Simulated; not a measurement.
# SmW2: one candidate of a structure search, part 2 of 2

The task: take a trial cell of SmW2 to zero force and stress.

DFT PBE, scalar-relativistic, plane waves, PAW; 4f electrons in the core of a trivalent norm-conserving potential.

### 4 Full relaxation

The end of the coarse run is made exact in the group found at a tolerance of 0.06 Å and reduced to its primitive cell.

input.yaml reads:

```yaml
crystal:
  lattice:
    - [0.0, 3.2325741017, 3.2325741017]
    - [3.2325741017, 0.0, 3.2325741017]
    - [3.2325741017, 3.2325741017, 0.0]
  atoms:
    - { symbol: Sm, position: [0.0, 0.0, 0.0] }
    - { symbol: W, position: [0.25, 0.25, 0.25] }
    - { symbol: W, position: [0.75, 0.75, 0.75] }
basis:
  ecutwfc: 690
kpoints:
  mp_grid: { grid: [12, 12, 12] }
hamiltonian:
  xc: pbe
  pseudopotentials:
    kind: paw
    paw: { Sm: "pseudopotentials/pbe/nc/lanthanide_3plus/Sm.nc.paw" }
scf:
  occupations: { method: gaussian, width: 0.1 }
output:
  forces: true
  stress: true
  eigenvalues: true
relax:
  adjacent_minimum: "off"
  f_tol: 0.01
  max_steps: 80
  cell: { stress_tol: 0.05 }
```

Run with:

```
$ dft run input.yaml --threads 1 --pin off --max-ram 2560MiB --backend cpu --events-out ev --progress --plain --runs-dir out
```

The log of the run, cut to the lines that bear on the results:

```text
Warning: RAYON_NUM_THREADS=1 ignored (pool sized by the plan → 1); use --threads N
Sm: read from a norm-conserving record beside PAW files; such a site has no one-centre terms, and under a hybrid no exact exchange with its core (scaled_semilocal), whatever hamiltonian.pseudopotentials.frozen_core_exchange says
[...]
Pseudopotentials: kind: paw
Pseudopotential: Sm, nc, valence charge 11, recommended cutoff 680.284656 eV (normal), <dir>
Pseudopotential: W, paw, valence charge 14, recommended cutoff 420 eV (normal), W.paw
Functional definition: PBE
[...]
Crystal: 3 atoms, lattice volume = 67.558 Å³
Basis set: ecut = 690 eV, 2733 PW (Γ), exchange–correlation on 80×80×80 points (8 copies of the dense FFT grid, shifted against one another)
Bands: 24, of which v1, the nominal top of the filled ones, is band 20 counted from 1 (19 counted from 0)
Symmetry: 48 space group operations
[...]
--- Forces (eV/Å), atoms counted from 1 ---
  atom   1  Sm     0.00000000    -0.00000000    -0.00000000
  atom   2  W      0.00000000    -0.00000000     0.00000000
  atom   3  W      0.00000000    -0.00000000    -0.00000000
[...]
--- Stress (GPa, compression-positive) ---
        0.043870      -0.000000       0.000000
       -0.000000       0.043870      -0.000000
        0.000000      -0.000000       0.043870
  P = ⅓ Tr σ = 0.0439 GPa (0.439 kbar)
--- Band table (eV; the first three rows and the last of 72) ---
[... band rows left out ...]
[...]
--- Relaxed structure (1 steps of the walk, 1 accepted, 1 SCFs on fresh bases) ---
  F+E_penalty+E_count = -21853.03920030 eV   max|allowed force component| = 2.159e-17 eV/Å   (the final SCF, on the basis selected at the relaxed cell)
  cell:  # Å, volume = 67.5578 Å³
    - [0.0, 3.2325741017, 3.2325741017]
    - [3.2325741017, 0.0, 3.2325741017]
    - [3.2325741017, 3.2325741017, 0.0]
  atoms:
    - { symbol: Sm, position: [0.0, 0.0, 0.0] }
    - { symbol: W, position: [0.25, 0.25, 0.25] }
    - { symbol: W, position: [0.7500000000000001, 0.7500000000000001, 0.7500000000000001] }
```

Run time: 85 s. Hardware: 1 thread of Intel Xeon at 2.50GHz (Skylake/Cascade Lake), shared host; peak memory 0.51 GiB.

Relaxation path:

| step | E - E(step 1) (eV/cell) | largest force component (eV/Å) | pressure (GPa) | volume (Å³) |
| --- | --- | --- | --- | --- |
| 1 | 0.0000 | 0.0000 | 0.04 | 67.56 |
| 2 | 0.0000 | 0.0000 | 0.04 | 67.56 |

Step 1 is the start. Step 2 repeats the geometry before it on a plane-wave basis chosen anew for that cell, so its energy need not be comparable with the rows above.

Lengths and angles in the start's conventional setting:

|  | before | after | change |
| --- | --- | --- | --- |
| a (Å) | 6.465 | 6.465 | 0.0 % |
| b (Å) | 6.465 | 6.465 | 0.0 % |
| c (Å) | 6.465 | 6.465 | 0.0 % |
| volume (Å³/atom) | 22.52 | 22.52 | 0.0 % |
| shortest distance (Å) | 2.799 | 2.799 | 0.0 % |
| space group (0.01 Å) | Fm-3m | Fm-3m | same |

Forces and stress were held to the start's 48 operations: a distortion of lower symmetry was not tested.

### 5 A further run, with the input changed

input.yaml reads:

```yaml
crystal:
  lattice:
    - [0.0, 3.2325741017, 3.2325741017]
    - [3.2325741017, 0.0, 3.2325741017]
    - [3.2325741017, 3.2325741017, 0.0]
  atoms:
    - { symbol: Sm, position: [0.0, 0.0, 0.0] }
    - { symbol: W, position: [0.25, 0.25, 0.25] }
    - { symbol: W, position: [0.75, 0.75, 0.75] }
basis:
  ecutwfc: 690
kpoints:
  mp_grid: { grid: [12, 12, 12] }
hamiltonian:
  xc: pbe
  pseudopotentials: { kind: nc }
scf:
  occupations: { method: gaussian, width: 0.1 }
  max_iter: 80
output:
  forces: true
  eigenvalues: true
  stress: true
magnetization:
  spin_polarized: true
  spin_orbit: true
```

Run with:

```
$ dft run input.yaml --threads 1 --pin off --max-ram 2560MiB --backend cpu --events-out ev --progress --plain --runs-dir out
```

The log of the run:

```text
Error: 2 input errors — fix all and re-run
  1. inconsistent input (magnetization.spin_orbit, magnetization.noncollinear): true requires noncollinear: true — spin–orbit coupling acts on 2-spinor wavefunctions; set both flags
  2. inconsistent input (magnetization.spin_orbit, hamiltonian.pseudopotentials.kind): true requires a fully-relativistic hamiltonian.pseudopotentials.kind (nc_fr or paw_fr), or kind: all_electron without datasets and paw, which then solves Dirac's equation on LAPW. paw_fr resolves this project's PAW files (source: dft) by j as it reads them
```

Wall time 0.2 s (1 thread of Intel Xeon at 2.50GHz (Skylake/Cascade Lake), shared host); peak memory 0.038 GiB.

### 6 Diagnosis

Nothing was computed: the input was turned down at the start. Its message: «2 input errors — fix all and re-run 1. inconsistent input (magnetization.spin_orbit, magnetization.noncollinear): true requires noncollinear: true — spin–orbit coupling acts on 2-spinor wavefunctions; set both flags»

The suspect setting: magnetization.spin_orbit is true. Spin-orbit coupling needs two-component spinors and fully relativistic potentials, and the input doesn't provide both.

What to do: delete magnetization.spin_orbit (the default then holds).

### 7 What came out

This closing draws on all 2 parts. Changes of volume or cell count from the first structure of part 1.

| quantity | value |
| --- | --- |
| symmetry at the end (tolerance 0.05 Å) | space group Fm-3m (No. 225) |
| conventional cell | a = 6.465 Å, b = 6.465 Å, c = 6.465 Å, α = 90.00°, β = 90.00°, γ = 90.00° |
| volume | 22.52 Å³/atom |
| energy over the elements | +2.28 eV/atom |
| gap on the mesh | none (metal) |

What this shows: The space group Fm-3m (No. 225) is kept, and the volume per atom grows by 15.3 % from the first guess. The formation energy is positive, so the separate elements lie lower. No finished test with a distortion of lower symmetry is shown, so the end may be a saddle point. The runs treat Sm, W without spin-orbit coupling. The lanthanide's 4f electrons sit in the core of its potential, so it is trivalent by construction and shows no f bands or moments.

